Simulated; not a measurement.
# BiPt3: energies, forces and stress near the listed structure

How do energy, forces, pressure and gap of BiPt3 change under moves of single atoms, swapped elements, other functionals? Each case is one self-consistent run.

Method: DFT PBEsol, scalar-relativistic, plane waves, PAW.

**1. The starting structure**

The structure is cubic, space group Pm-3m (No. 221). The conventional cell has a = 4.186 Å, b = 4.186 Å, c = 4.186 Å, α = 90.00°, β = 90.00°, γ = 90.00°. Around Bi (site symmetry m-3m) lie 12 Pt at 2.96 Å. Pt (site symmetry 4/mmm) has 4 Bi at 2.96 Å and 8 Pt at 2.96 Å as nearest neighbours.

Coordinates:

```xyz
4
Lattice="4.1865 0.0000 0.0000 0.0000 4.1865 0.0000 0.0000 0.0000 4.1865" Properties=species:S:1:pos:R:3 pbc="T T T"
Bi    0.0000    0.0000    0.0000
Pt    0.0000    2.0932    2.0932
Pt    2.0932    0.0000    2.0932
Pt    2.0932    2.0932    0.0000
```

The structure comes from the Materials Project (structure only).

**2. One atom moved**

Against the listed cell: atom 4 (Pt) moved by 0.38 Å.

Input file input.yaml:

```yaml
crystal:
  lattice:
    - [4.186495, 0.0, 0.0]
    - [0.0, 4.186495, 0.0]
    - [0.0, 0.0, 4.186495]
  atoms:
    - { symbol: Bi, position: [0.0, 0.0, 0.0] }
    - { symbol: Pt, position: [0.0, 0.5, 0.5] }
    - { symbol: Pt, position: [0.5, 0.0, 0.5] }
    - { symbol: Pt, position: [0.5, 0.5895737365, 0.0] }
basis:
  ecutwfc: 420
kpoints:
  mp_grid: { grid: [10, 10, 10] }
hamiltonian:
  xc: pbesol
scf:
  occupations: { method: gaussian, width: 0.1 }
output:
  forces: true
  stress: true
  eigenvalues: true
```

Run with:

```sh
$ dft run input.yaml --threads 1 --pin off --max-ram 1331MiB --backend cpu --events-out ev --progress --plain --runs-dir out
```

What it wrote, cut to the lines that bear on the results:

```text
Warning: RAYON_NUM_THREADS=1 ignored (pool sized by the plan → 1); use --threads N
[...]
Pseudopotentials: kind: paw
Pseudopotential: Bi, paw, valence charge 15, recommended cutoff 420 eV (normal), Bi.paw
Pseudopotential: Pt, paw, valence charge 18, recommended cutoff 420 eV (normal), Pt.paw
Functional definition: PBEsol
[...]
Crystal: 4 atoms, lattice volume = 73.376 Å³
Basis set: ecut = 420 eV, 1365 PW (Γ), exchange–correlation on 60×60×60 points (8 copies of the dense FFT grid, shifted against one another)
Bands: 42, of which v1, the nominal top of the filled ones, is band 35 counted from 1 (34 counted from 0)
Symmetry: 4 space group operations
Space group: Pmm2 (ITA 25), of the structure as read, at distance tolerance 4.2e-5 Å
k-points: 216 of 1000 (time reversal used)
[...]
SCF iter   1: F=—  HF=-49392.910201 eV  |F-HF|=—  |Δ(HF+E_count)|=         —  Δρ=6.78e-3  dr2=2.56e-2  ethr=1.77e-3  ⟨swp⟩=5.9  Hψ=33930  notcnv=0  defer=59
[...]
SCF iter   6: F=-49392.905125 eV  HF=-49392.905125 eV  |F-HF|=2.09e-8  |Δ(HF+E_count)|=   7.39e-8  Δρ=6.16e-6  dr2=3.73e-8  ethr=1.45e-10  ⟨swp⟩=9.3  Hψ=41846  notcnv=0
[...]
SCF converged after 6 iterations
Free energy (F): -49392.905125 eV
[...]
E sigma→0 (E₀):  -49392.894432 eV
Entropy (-TS):   -0.021387 eV (-5.347 meV/atom)
Fermi energy:    19.316479 eV
[...]
--- Forces (eV/Å), atoms counted from 1 ---
  atom   1  Bi     0.00000000     1.15208859     0.00000000
  atom   2  Pt     0.00000000    -0.29922546     0.00000000
  atom   3  Pt     0.00000000     0.99862958     0.00000000
  atom   4  Pt     0.00000000    -1.85149297     0.00000000
[...]
--- Stress (GPa, compression-positive) ---
       -4.641092       0.000000       0.000000
        0.000000      -4.290656       0.000000
        0.000000       0.000000      -3.554803
  P = ⅓ Tr σ = -4.1622 GPa (-41.622 kbar)
--- Band table (eV; the first three rows and the last of 216) ---
[...]
```

Run time: 20 s. Hardware: 1 thread of an x86-64 CPU, shared host; peak memory 0.73 GiB.

Sizes of the forces (eV/Å): Bi1 1.15, Pt2 0.30, Pt3 1.00, Pt4 1.85.

**3. Substitution of an element, cell strained: Bi → P, first probe**

Against the listed cell: P takes all sites of Bi, and lengths are scaled by 0.956 as a first guess of the size; strain xx, yy, zz, yz, xz, xy = -1.8, -1.8, -1.8, +0.0, +0.0, +0.0 %.

Input file input.yaml:

```yaml
crystal:
  lattice:
    - [3.9284821715, 0.0, 0.0]
    - [0.0, 3.9284821715, 0.0]
    - [0.0, 0.0, 3.9284821715]
  atoms:
    - { symbol: P, position: [0.0, 0.0, 0.0] }
    - { symbol: Pt, position: [0.0, 0.5, 0.5] }
    - { symbol: Pt, position: [0.5, 0.0, 0.5] }
    - { symbol: Pt, position: [0.5, 0.5, 0.0] }
basis:
  ecutwfc: 420
kpoints:
  mp_grid: { grid: [4, 4, 4] }
hamiltonian:
  xc: pbesol
scf:
  occupations: { method: gaussian, width: 0.1 }
output:
  forces: true
  stress: true
  eigenvalues: true
```

Run with:

```sh
$ dft run input.yaml --threads 1 --pin off --max-ram 1331MiB --backend cpu --events-out ev --progress --plain --runs-dir out
```

What it wrote, cut to the lines that bear on the results:

```text
Warning: RAYON_NUM_THREADS=1 ignored (pool sized by the plan → 1); use --threads N
[...]
[... 1 set-up line as earlier in the session ...]
Pseudopotential: P, paw, valence charge 5, recommended cutoff 420 eV (normal), P.paw
[... 2 set-up lines as earlier in the session ...]
[...]
Crystal: 4 atoms, lattice volume = 60.628 Å³
Basis set: ecut = 420 eV, 1213 PW (Γ), exchange–correlation on 54×54×54 points (8 copies of the dense FFT grid, shifted against one another)
Bands: 36, of which v1, the nominal top of the filled ones, is band 30 counted from 1 (29 counted from 0)
Symmetry: 48 space group operations
Space group: Pm-3m (ITA 221), of the structure as read, at distance tolerance 3.9e-5 Å
k-points: 10 of 64
[...]
SCF iter   1: F=—  HF=-37891.009079 eV  |F-HF|=—  |Δ(HF+E_count)|=         —  Δρ=7.97e-3  dr2=4.34e-2  ethr=1.77e-3  ⟨swp⟩=6.1  Hψ=1407  notcnv=0
[...]
SCF iter   6: F=-37890.996713 eV  HF=-37890.996713 eV  |F-HF|=1.29e-8  |Δ(HF+E_count)|=   1.20e-7  Δρ=7.06e-6  dr2=3.11e-8  ethr=1.69e-10  ⟨swp⟩=7.2  Hψ=1457  notcnv=0
[...]
SCF converged after 6 iterations
Free energy (F): -37890.996713 eV
[...]
E sigma→0 (E₀):  -37890.984028 eV
Entropy (-TS):   -0.025369 eV (-6.342 meV/atom)
Fermi energy:    20.269782 eV
[...]
--- Forces (eV/Å), atoms counted from 1 ---
  atom   1  P     -0.00000000     0.00000000     0.00000000
  atom   2  Pt     0.00000000    -0.00000000     0.00000000
  atom   3  Pt     0.00000000    -0.00000000     0.00000000
  atom   4  Pt     0.00000000     0.00000000     0.00000000
[...]
--- Stress (GPa, compression-positive) ---
       -5.048112      -0.000000      -0.000000
       -0.000000      -5.048112       0.000000
        0.000000       0.000000      -5.048112
  P = ⅓ Tr σ = -5.0481 GPa (-50.481 kbar)
--- Band table (eV; the first three rows and the last of 10) ---
[...]
```

Wall time 0.74 s (1 thread of an x86-64 CPU, shared host); peak memory 0.36 GiB.

**4. Substitution of an element, cell strained: Bi → P**

Edit input.yaml of step 3 so:

```diff
@@ -13,3 +13,3 @@
 kpoints:
-  mp_grid: { grid: [4, 4, 4] }
+  mp_grid: { grid: [10, 10, 10] }
 hamiltonian:
@@ -22 +22,2 @@
   eigenvalues: true
+  populations: true
```

Run with:

```sh
$ dft run input.yaml --threads 1 --pin off --max-ram 1331MiB --backend cpu --events-out ev --progress --plain --runs-dir out
```

What it wrote, cut to the lines that bear on the results:

```text
Warning: RAYON_NUM_THREADS=1 ignored (pool sized by the plan → 1); use --threads N
[...]
[... 4 set-up lines as earlier in the session ...]
[...]
Crystal: 4 atoms, lattice volume = 60.628 Å³
Basis set: ecut = 420 eV, 1213 PW (Γ), exchange–correlation on 54×54×54 points (8 copies of the dense FFT grid, shifted against one another)
Bands: 36, of which v1, the nominal top of the filled ones, is band 30 counted from 1 (29 counted from 0)
[... 2 set-up lines as earlier in the session ...]
k-points: 56 of 1000
[...]
SCF iter   1: F=—  HF=-37891.008509 eV  |F-HF|=—  |Δ(HF+E_count)|=         —  Δρ=8.34e-3  dr2=5.42e-2  ethr=1.77e-3  ⟨swp⟩=5.7  Hψ=7744  notcnv=0
[...]
SCF converged after 7 iterations
Free energy (F): -37890.995700 eV
[...]
E sigma→0 (E₀):  -37890.981286 eV
Entropy (-TS):   -0.028828 eV (-7.207 meV/atom)
Fermi energy:    20.261755 eV
[...]
--- Forces (eV/Å), atoms counted from 1 ---
  atom   1  P     -0.00000000     0.00000000     0.00000000
  atom   2  Pt     0.00000000     0.00000000     0.00000000
  atom   3  Pt    -0.00000000    -0.00000000    -0.00000000
  atom   4  Pt     0.00000000     0.00000000    -0.00000000
[...]
--- Stress (GPa, compression-positive) ---
       -5.400806       0.000000       0.000000
        0.000000      -5.400806       0.000000
        0.000000       0.000000      -5.400806
  P = ⅓ Tr σ = -5.4008 GPa (-54.008 kbar)
--- Band table (eV; the first three rows and the last of 56) ---
[...]
--- Löwdin populations: 4 sites ---
  site symbol       q [e]
     0      P      5.0345
     1     Pt     17.8128
     2     Pt     17.8128
     3     Pt     17.8128
  spilling = 0.008935 (of n_electrons = 59.000000)
```

It took 3.2 s on 1 thread of an x86-64 CPU, shared host; peak memory 0.42 GiB.

By site:

| atom | Löwdin electrons |
| --- | --- |
| P1 | 5.03 |
| Pt2 | 17.81 |
| Pt3 | 17.81 |
| Pt4 | 17.81 |

The Löwdin counts miss 0.53 of the 59 electrons, which the atomic orbitals do not span, so they are no charges.

**5. Functional and cell changed: r2SCAN**

Against the listed cell: strain xx, yy, zz, yz, xz, xy = +0.0, +0.0, +0.0, +0.0, +0.0, +0.0 %.

Input file input.yaml:

```yaml
crystal:
  lattice:
    - [4.1866624598, 0.0, 0.0]
    - [0.0, 4.1866624598, 0.0]
    - [0.0, 0.0, 4.1866624598]
  atoms:
    - { symbol: Bi, position: [0.0, 0.0, 0.0] }
    - { symbol: Pt, position: [0.0, 0.5, 0.5] }
    - { symbol: Pt, position: [0.5, 0.0, 0.5] }
    - { symbol: Pt, position: [0.5, 0.5, 0.0] }
basis:
  ecutwfc: 500
kpoints:
  mp_grid: { grid: [10, 10, 10] }
hamiltonian:
  xc: r2scan
scf:
  occupations: { method: gaussian, width: 0.1 }
output:
  forces: true
  stress: true
  eigenvalues: true
```

Run with:

```sh
$ dft run input.yaml --threads 1 --pin off --max-ram 1331MiB --backend cpu --events-out ev --progress --plain --runs-dir out
```

What it wrote, cut to the lines that bear on the results:

```text
Warning: RAYON_NUM_THREADS=1 ignored (pool sized by the plan → 1); use --threads N
[...]
[... 1 set-up line as earlier in the session ...]
Pseudopotential: Bi, paw, valence charge 15, recommended cutoff 500 eV (meta_gga), Bi.paw
Pseudopotential: Pt, paw, valence charge 18, recommended cutoff 500 eV (meta_gga), Pt.paw
Functional definition: r2SCAN
[...]
Crystal: 4 atoms, lattice volume = 73.384 Å³
Basis set: ecut = 500 eV, 1863 PW (Γ), exchange–correlation on 128×128×128 points (64 copies of the dense FFT grid, shifted against one another)
Bands: 42, of which v1, the nominal top of the filled ones, is band 35 counted from 1 (34 counted from 0)
[... 1 set-up line as earlier in the session ...]
Space group: Pm-3m (ITA 221), of the structure as read, at distance tolerance 4.2e-5 Å
k-points: 56 of 1000
[...]
SCF iter   1: F=—  HF=-50021.188783 eV  |F-HF|=—  |Δ(HF+E_count)|=         —  Δρ=1.50e-2  dr2=2.17e-1  dr2_τ=2.52e-2  ethr=1.77e-3  ⟨swp⟩=6.0  Hψ=8901  notcnv=0  defer=17
[...]
SCF iter   8: F=-50021.173010 eV  HF=-50021.173010 eV  |F-HF|=4.29e-9  |Δ(HF+E_count)|=   7.36e-8  Δρ=3.58e-6  dr2=1.44e-8  dr2_τ=5.97e-10  ethr=1.45e-10  ⟨swp⟩=3.0  Hψ=8890  notcnv=0
[...]
SCF converged after 8 iterations
Free energy (F): -50021.173010 eV
[...]
E sigma→0 (E₀):  -50021.165039 eV
Entropy (-TS):   -0.015942 eV (-3.986 meV/atom)
Fermi energy:    19.325538 eV
[...]
--- Forces (eV/Å), atoms counted from 1 ---
  atom   1  Bi     0.00000000    -0.00000000     0.00000000
  atom   2  Pt     0.00000000    -0.00000000    -0.00000000
  atom   3  Pt     0.00000000    -0.00000000     0.00000000
  atom   4  Pt     0.00000000    -0.00000000    -0.00000000
[...]
--- Stress (GPa, compression-positive) ---
       -5.543073       0.000000       0.000000
        0.000000      -5.543073       0.000000
        0.000000       0.000000      -5.543073
  P = ⅓ Tr σ = -5.5431 GPa (-55.431 kbar)
--- Band table (eV; the first three rows and the last of 56) ---
[...]
```

Wall time 8.6 s (1 thread of an x86-64 CPU, shared host); peak memory 0.66 GiB.

**6. One atom moved**

Against the listed cell: atom 3 (Pt) moved by 0.09 Å.

Input file input.yaml:

```yaml
crystal:
  lattice:
    - [4.186495, 0.0, 0.0]
    - [0.0, 4.186495, 0.0]
    - [0.0, 0.0, 4.186495]
  atoms:
    - { symbol: Bi, position: [0.0, 0.0, 0.0] }
    - { symbol: Pt, position: [0.0, 0.5, 0.5] }
    - { symbol: Pt, position: [0.5, 0.0, 0.5214976968] }
    - { symbol: Pt, position: [0.5, 0.5, 0.0] }
basis:
  ecutwfc: 420
kpoints:
  mp_grid: { grid: [10, 10, 10] }
hamiltonian:
  xc: pbesol
scf:
  occupations: { method: gaussian, width: 0.1 }
output:
  forces: true
  stress: true
  eigenvalues: true
```

Run with:

```sh
$ dft run input.yaml --threads 1 --pin off --max-ram 1331MiB --backend cpu --events-out ev --progress --plain --runs-dir out
```

What it wrote, cut to the lines that bear on the results:

```text
Warning: RAYON_NUM_THREADS=1 ignored (pool sized by the plan → 1); use --threads N
[...]
[... 4 set-up lines as earlier in the session ...]
[...]
Crystal: 4 atoms, lattice volume = 73.376 Å³
Basis set: ecut = 420 eV, 1365 PW (Γ), exchange–correlation on 60×60×60 points (8 copies of the dense FFT grid, shifted against one another)
Bands: 42, of which v1, the nominal top of the filled ones, is band 35 counted from 1 (34 counted from 0)
[... 2 set-up lines as earlier in the session ...]
k-points: 216 of 1000 (time reversal used)
[...]
SCF iter   1: F=—  HF=-49393.208604 eV  |F-HF|=—  |Δ(HF+E_count)|=         —  Δρ=6.39e-3  dr2=2.18e-2  ethr=1.77e-3  ⟨swp⟩=5.9  Hψ=33610  notcnv=0  defer=68
[...]
SCF iter   6: F=-49393.204277 eV  HF=-49393.204277 eV  |F-HF|=4.31e-8  |Δ(HF+E_count)|=   1.20e-7  Δρ=6.78e-6  dr2=5.81e-8  ethr=1.45e-10  ⟨swp⟩=9.1  Hψ=39302  notcnv=0
[...]
SCF converged after 6 iterations
Free energy (F): -49393.204277 eV
[...]
E sigma→0 (E₀):  -49393.196067 eV
Entropy (-TS):   -0.016420 eV (-4.105 meV/atom)
Fermi energy:    19.278825 eV
[...]
--- Forces (eV/Å), atoms counted from 1 ---
  atom   1  Bi     0.00000000     0.00000000     0.21240630
  atom   2  Pt     0.00000000     0.00000000    -0.06486020
  atom   3  Pt     0.00000000     0.00000000    -0.35602831
  atom   4  Pt     0.00000000     0.00000000     0.20848024
[...]
--- Stress (GPa, compression-positive) ---
       -8.449995       0.000000       0.000000
        0.000000      -8.342837       0.000000
        0.000000       0.000000      -8.348124
  P = ⅓ Tr σ = -8.3803 GPa (-83.803 kbar)
--- Band table (eV; the first three rows and the last of 216) ---
[...]
```

It took 20 s on 1 thread of an x86-64 CPU, shared host; peak memory 0.74 GiB.

Sizes of the forces (eV/Å): Bi1 0.21, Pt2 0.06, Pt3 0.36, Pt4 0.21.

**7. Summary of results**

```
step                                               case  energy (meV/atom)  pressure (GPa)  largest force (eV/Å)  gap on the mesh (eV)
   2                                     one atom moved               +0.0            -4.2                  1.85                  0.00
   4  substitution of an element, cell strained: Bi → P                n/a            -5.4                  0.00                  0.00
   5                functional and cell changed: r2SCAN                n/a            -5.5                  0.00                  0.00
   6                                     one atom moved              -75.4            -8.4                  0.36                  0.00
```

Energies are counted from step 2, with the smearing taken to zero. Other atoms or functionals have another zero of energy (n/a). A gap of 0.00 means none on the mesh at this level.

In words: Among the distorted cells of the listed formula and level the largest force, 1.85 eV/Å, acts on Pt4 in step 2. The distorted cells of the listed formula and level show no gap on the mesh. The runs treat Bi, Pt without spin-orbit coupling.
